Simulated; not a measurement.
# GeC+ (sextet): one geometry, many settings

What do other methods and options give for GeC+ (sextet) at this geometry, and how long do they take?

Program: an electronic-structure code, Gaussian basis. Level of theory: the settings change from run to run. These are calculated values, not measurements.

12 further runs of the same task are left out: 4 that didn't finish, 8 set aside as unsound or not needed.

### Step 1. The geometry

The geometry is a PBE0/def2-TZVP stationary point (not a proven minimum) of the parent state, kept for this charge and spin. No spin-orbit coupling is included. The filled d shell of Ge may be among the frozen orbitals whatever the setting's name suggests; the logs give the count.

2 atoms, charge 1, spin multiplicity 6.

Atoms are counted from 1 here; the program's logs count them from 0.

Bond lengths: Ge1–C2 1.910 Å.

### Step 2. CCSD(T) on ROHF/STO-3G

Contents of in.yaml:

```yaml
crystal:
  periodic: [false, false, false]
  atoms:
    - {symbol: Ge, position_ang: [0.000000, 0.000000, 0.000000]}
    - {symbol: C, position_ang: [0.000000, 0.000000, 1.910400]}
basis:
  gaussian: {orbitals: STO-3G, point_charges: [{charge: 1.00, position_ang: [4.854, 0.535, 0.395]}]}
total_charge: 1
magnetization: {spin_polarized: false, initial_magnetization: 5}
correlation: {method: ccsd_t, electrons: outside_noble_gas, diis_vectors: 1}
accuracy: high
output: {forces: true}
```

Command:

```console
dft run in.yaml --threads 1 --pin off --events-out ev --progress --plain --max-ram 2393MiB
```

The program printed:

```text
Functional definition: HF
  name "HF"
  cite "Fock, Z. Phys. 61, 126 (1930) doi:10.1007/BF01340294"
  parent pbe
  exchange = exact_x
  correlation = 0
300 factors; integrals over basis functions are off by at most 1.5e-8 eV
mean field evaluation 1: about -56831.4254 eV, gradient 9.2e0 eV
mean field evaluation 2: about -56831.4599 eV, gradient 9.2e0 eV
mean field evaluation 4: about -56832.6616 eV, gradient 1.8e0 eV
mean field evaluation 8: about -56832.8165 eV, gradient 6.3e-2 eV
mean field evaluation 16: about -56832.2927 eV, gradient 5.2e0 eV
mean field evaluation 32: about -56832.7204 eV, gradient 2.2e-5 eV
mean field evaluation 64: about -56832.7204 eV, gradient 8.1e-3 eV
mean field evaluation 96: about -56830.2187 eV, gradient 6.1e0 eV
mean field evaluation 128: about -56824.1320 eV, gradient 1.0e1 eV
mean field evaluation 160: about -56826.2046 eV, gradient 3.4e0 eV
mean field evaluation 192: about -56832.8159 eV, gradient 5.5e-3 eV
mean field -56832.81593577 eV, -2088.5674629733 hartree, gradient 1.3e-8 eV, S^2 8.750000; 7 other end points of the search recorded, 0 dependent functions left out
mean field evaluation 224: about -56832.8602 eV, gradient 3.5e-1 eV
mean field evaluation 256: about -56832.8039 eV, gradient 2.0e0 eV
determinant -56832.81593577 eV, -2088.5674629733 hartree, with singles and doubles -56833.85140346 eV, -2088.6055157091 hartree
determinant -56832.72043123 eV, -2088.5639532461 hartree, with singles and doubles -56833.76482748 eV, -2088.6023341003 hartree
determinant -56832.81593577 eV, -2088.5674629733 hartree, with singles and doubles -56833.85385872 eV, -2088.6056059383 hartree
determinant -56832.72043123 eV, -2088.5639532461 hartree, with singles and doubles -56833.76732687 eV, -2088.6024259515 hartree
15 core orbitals not correlated, not the lowest: weight in the atoms' cores, before any rotation towards them, 0.964 or more for the frozen orbitals, at most 0.032 for the correlated occupied ones
reference -56832.81593577 eV, -2088.5674629733 hartree; 6, 1 occupied and 2, 7 virtual orbitals, 300 factors
second order -0.56996352 eV of doubles, -0.01965609 eV of singles
cycle   1  -1.03792561 eV  change   -2.7e-6 eV  update   1.7e-6
cycle   2  -1.03792965 eV  change   -4.0e-6 eV  update   1.1e-6
cycle   3  -1.03793038 eV  change   -7.2e-7 eV  update   3.0e-7
cycle   4  -1.03793070 eV  change   -3.2e-7 eV  update   1.8e-7
cycle   5  -1.03793073 eV  change   -2.8e-8 eV  update   8.3e-8
cycle   6  -1.03793065 eV  change    7.3e-8 eV  update   5.6e-8
cycle   7  -1.03793061 eV  change    4.1e-8 eV  update   3.1e-8
cycle   8  -1.03793061 eV  change   6.1e-10 eV  update   2.2e-8
cycle   9  -1.03793055 eV  change    6.4e-8 eV  update   3.4e-8
cycle  10  -1.03793051 eV  change    3.4e-8 eV  update   1.6e-8
cycle  11  -1.03793051 eV  change    9.2e-9 eV  update   5.4e-9
cycle  12  -1.03793050 eV  change    4.4e-9 eV  update   2.6e-9
cycle  13  -1.03793050 eV  change    1.6e-9 eV  update   1.2e-9
cycle  14  -1.03793050 eV  change   8.1e-10 eV  update  6.7e-10
cycle  15  -1.03793050 eV  change   2.7e-10 eV  update  3.5e-10
perturbative correction -0.01769784 eV, -0.0006503837 hartree
the calculation of the forces begins
Total energy: -56833.87156411 eV, -2088.6062565993 hartree
Atom 0 at     0.000000     0.000000     0.000000 Å, force    -0.479038    -0.052799     0.643352 eV/Å
Atom 1 at     0.000000     0.000000     1.910400 Å, force    -0.060398    -0.006657    -0.663478 eV/Å
Dipole moment:    -0.030527    -0.003365    -0.030506 e Å
```

It took 0.93 s on 1 thread of Arm Neoverse V2, shared host.

From the report: correlation -1.0556 eV; T1 0.041; largest double amplitude 0.12.

### Step 3. CCSD on ROHF/cc-pVTZ

Contents of in.yaml:

```yaml
crystal:
  periodic: [false, false, false]
  atoms:
    - {symbol: Ge, position_ang: [0.000000, 0.000000, 0.000000]}
    - {symbol: C, position_ang: [0.000000, 0.000000, 1.910400]}
basis:
  gaussian: {orbitals: cc-pVTZ}
total_charge: 1
magnetization: {spin_polarized: false, initial_magnetization: 5}
correlation: {method: ccsd, electrons: outside_noble_gas}
accuracy: high
scf: {lower_state_search: off}
```

Launched as before.

The program printed:

```text
Functional definition: HF
  name "HF"
  cite "Fock, Z. Phys. 61, 126 (1930) doi:10.1007/BF01340294"
  parent pbe
  exchange = exact_x
  correlation = 0
these checks for a lower state are left out or cut short: stability, starts, cluster_reference, orbital_swaps, neighbouring_geometries, increment
990 factors; integrals over basis functions are off by at most 4.2e-9 eV
mean field evaluation 1: about -57488.0368 eV, gradient 1.6e1 eV
mean field evaluation 2: about -57488.1760 eV, gradient 1.5e1 eV
mean field evaluation 4: about -57489.9840 eV, gradient 3.4e0 eV
mean field evaluation 8: about -57490.1383 eV, gradient 7.5e-1 eV
mean field evaluation 16: about -57490.1599 eV, gradient 2.0e-5 eV
mean field -57490.15988278 eV, -2112.7244074620 hartree, gradient 1.0e-8 eV, S^2 8.750000; 0 other end points of the search recorded, 0 dependent functions left out
15 core orbitals not correlated: weight in the atoms' cores, before any rotation towards them, 1.000 or more for the frozen orbitals, at most 0.001 for the correlated occupied ones
reference -57490.15988278 eV, -2112.7244074620 hartree; 6, 1 occupied and 52, 57 virtual orbitals, 990 factors
second order -2.66397271 eV of doubles, -0.06004602 eV of singles
cycle   1  -3.07919712 eV  change   -3.5e-1 eV  update   5.7e-2
cycle   2  -3.24125794 eV  change   -1.6e-1 eV  update   2.8e-2
cycle   3  -3.26902885 eV  change   -2.8e-2 eV  update   1.4e-2
cycle   4  -3.26980224 eV  change   -7.7e-4 eV  update   6.6e-3
cycle   5  -3.27268925 eV  change   -2.9e-3 eV  update   3.0e-3
cycle   6  -3.27254322 eV  change    1.5e-4 eV  update   1.1e-3
cycle   7  -3.27278685 eV  change   -2.4e-4 eV  update   3.9e-4
cycle   8  -3.27276813 eV  change    1.9e-5 eV  update   1.3e-4
cycle   9  -3.27274750 eV  change    2.1e-5 eV  update   4.2e-5
cycle  10  -3.27277088 eV  change   -2.3e-5 eV  update   1.4e-5
cycle  11  -3.27277030 eV  change    5.8e-7 eV  update   4.6e-6
cycle  12  -3.27277044 eV  change   -1.3e-7 eV  update   1.5e-6
cycle  13  -3.27276997 eV  change    4.7e-7 eV  update   4.9e-7
cycle  14  -3.27277024 eV  change   -2.8e-7 eV  update   1.7e-7
cycle  15  -3.27277036 eV  change   -1.2e-7 eV  update   6.1e-8
cycle  16  -3.27277037 eV  change   -1.0e-8 eV  update   2.6e-8
cycle  17  -3.27277027 eV  change    1.0e-7 eV  update   5.5e-8
cycle  18  -3.27277025 eV  change    1.5e-8 eV  update   1.8e-8
cycle  19  -3.27277025 eV  change    1.9e-9 eV  update   5.4e-9
cycle  20  -3.27277025 eV  change   4.3e-10 eV  update   1.7e-9
cycle  21  -3.27277025 eV  change   8.3e-10 eV  update  6.9e-10
cycle  22  -3.27277025 eV  change   4.3e-10 eV  update  2.5e-10
Total energy: -57493.43265303 eV, -2112.8446795504 hartree
Checks for a lower state left out: stability, starts, cluster_reference, orbital_swaps, neighbouring_geometries, increment
```

Wall time 2.7 s (1 thread of Arm Neoverse V2, shared host); peak memory 0.3 GiB.

From the report: correlation -3.2728 eV; T1 0.034; largest double amplitude 0.08.

### Step 4. NEVPT4(SD)(7,7)/cc-pVDZ

Contents of in.yaml:

```yaml
crystal:
  periodic: [false, false, false]
  atoms:
    - {symbol: Ge, position_ang: [0.000000, 0.000000, 0.000000]}
    - {symbol: C, position_ang: [0.000000, 0.000000, 1.910400]}
basis:
  gaussian: {orbitals: cc-pVDZ}
total_charge: 1
magnetization: {spin_polarized: false, initial_magnetization: 5}
correlation: {method: fic_nevpt4_sd, electrons: outside_noble_gas, active_space: {window: {electrons: 7, orbitals: 7}}}
scf: {lower_state_search: off}
```

Same command.

The program printed:

```text
Functional definition: HF
  name "HF"
  cite "Fock, Z. Phys. 61, 126 (1930) doi:10.1007/BF01340294"
  parent pbe
  exchange = exact_x
  correlation = 0
these checks for a lower state are left out or cut short: stability, starts, cluster_reference, orbital_swaps, neighbouring_geometries, increment
462 factors; integrals over basis functions are off by at most 7.2e-4 eV
mean field evaluation 1: about -57486.1577 eV, gradient 1.3e1 eV
mean field evaluation 2: about -57486.1622 eV, gradient 1.3e1 eV
mean field evaluation 4: about -57487.8162 eV, gradient 2.8e0 eV
mean field evaluation 8: about -57487.9757 eV, gradient 4.8e-2 eV
mean field -57487.97518092 eV, -2112.6441211495 hartree, gradient 3.1e-6 eV, S^2 8.750000; 0 other end points of the search recorded, 0 dependent functions left out
reference -57487.97518092 eV, -2112.6441211495 hartree; 21, 16 occupied and 20, 25 virtual orbitals, 462 factors
state -57488.49026358 eV, -2112.6630500882 hartree
state -57488.49026358 eV, -2112.6630500882 hartree; corrected -57490.69127867 eV, -2112.7439359008 hartree
Total energy: -57490.69127867 eV, -2112.7439359008 hartree
Checks for a lower state left out: stability, starts, cluster_reference, orbital_swaps, neighbouring_geometries, increment
```

It took 1.4 s on 1 thread of Arm Neoverse V2, shared host.

From the report: 21 determinants; active occupations 1.97, 1.01, 1.00, 1.00, 1.00, 0.99, 0.02.

### Step 5. BCCD on UHF/STO-3G

Contents of in.yaml:

```yaml
crystal:
  periodic: [false, false, false]
  atoms:
    - {symbol: Ge, position_ang: [0.000000, 0.000000, 0.000000]}
    - {symbol: C, position_ang: [0.000000, 0.000000, 1.910400]}
basis:
  gaussian: {orbitals: STO-3G}
total_charge: 1
magnetization: {spin_polarized: true, initial_magnetization: 5}
correlation: {method: bccd, electrons: all, diis_vectors: 4}
scf: {omitted_lower_state_checks: [cluster_reference]}
```

Same command.

The program printed:

```text
Functional definition: HF
  name "HF"
  cite "Fock, Z. Phys. 61, 126 (1930) doi:10.1007/BF01340294"
  parent pbe
  exchange = exact_x
  correlation = 0
these checks for a lower state are left out or cut short: cluster_reference
237 factors; integrals over basis functions are off by at most 3.2e-5 eV
mean field evaluation 1: about -56834.4102 eV, gradient 9.0e0 eV
mean field evaluation 2: about -56834.4264 eV, gradient 9.0e0 eV
mean field evaluation 4: about -56835.6511 eV, gradient 1.4e0 eV
mean field evaluation 8: about -56835.7248 eV, gradient 1.1e-3 eV
mean field evaluation 16: about -56835.7104 eV, gradient 2.5e-3 eV
mean field evaluation 32: about -56835.7259 eV, gradient 1.7e-1 eV
mean field -56835.72449683 eV, -2088.6743506209 hartree, gradient 1.9e-6 eV, S^2 8.757243; 4 other end points of the search recorded, 0 dependent functions left out
reference -56835.72449683 eV, -2088.6743506209 hartree; 21, 16 occupied and 2, 7 virtual orbitals, 237 factors
second order -0.59774481 eV of doubles, -0.00000000 eV of singles
cycle   1  -0.81109391 eV  change   -2.1e-1 eV  update   6.0e-2
cycle   2  -1.00702829 eV  change   -2.0e-1 eV  update   3.9e-2
cycle   3  -1.03890695 eV  change   -3.2e-2 eV  update   2.0e-2
cycle   4  -1.04815589 eV  change   -9.2e-3 eV  update   9.8e-3
cycle   5  -1.04691987 eV  change    1.2e-3 eV  update   5.0e-3
cycle   6  -1.04371507 eV  change    3.2e-3 eV  update   1.7e-3
cycle   7  -1.04367460 eV  change    4.0e-5 eV  update   7.4e-4
cycle   8  -1.04365494 eV  change    2.0e-5 eV  update   3.1e-4
cycle   9  -1.04390488 eV  change   -2.5e-4 eV  update   1.4e-4
cycle  10  -1.04393382 eV  change   -2.9e-5 eV  update   6.1e-5
cycle  11  -1.04394549 eV  change   -1.2e-5 eV  update   3.3e-5
Total energy: -56836.76844232 eV, -2088.7127149100 hartree
Checks for a lower state left out: cluster_reference
```

Run time: 0.57 s. Hardware: 1 thread of Arm Neoverse V2, shared host.

From the report: ⟨S²⟩ of the determinant 8.757 (pure sextet: 8.75); correlation -1.0439 eV; largest double amplitude 0.12.

[end of part 1 of 2]
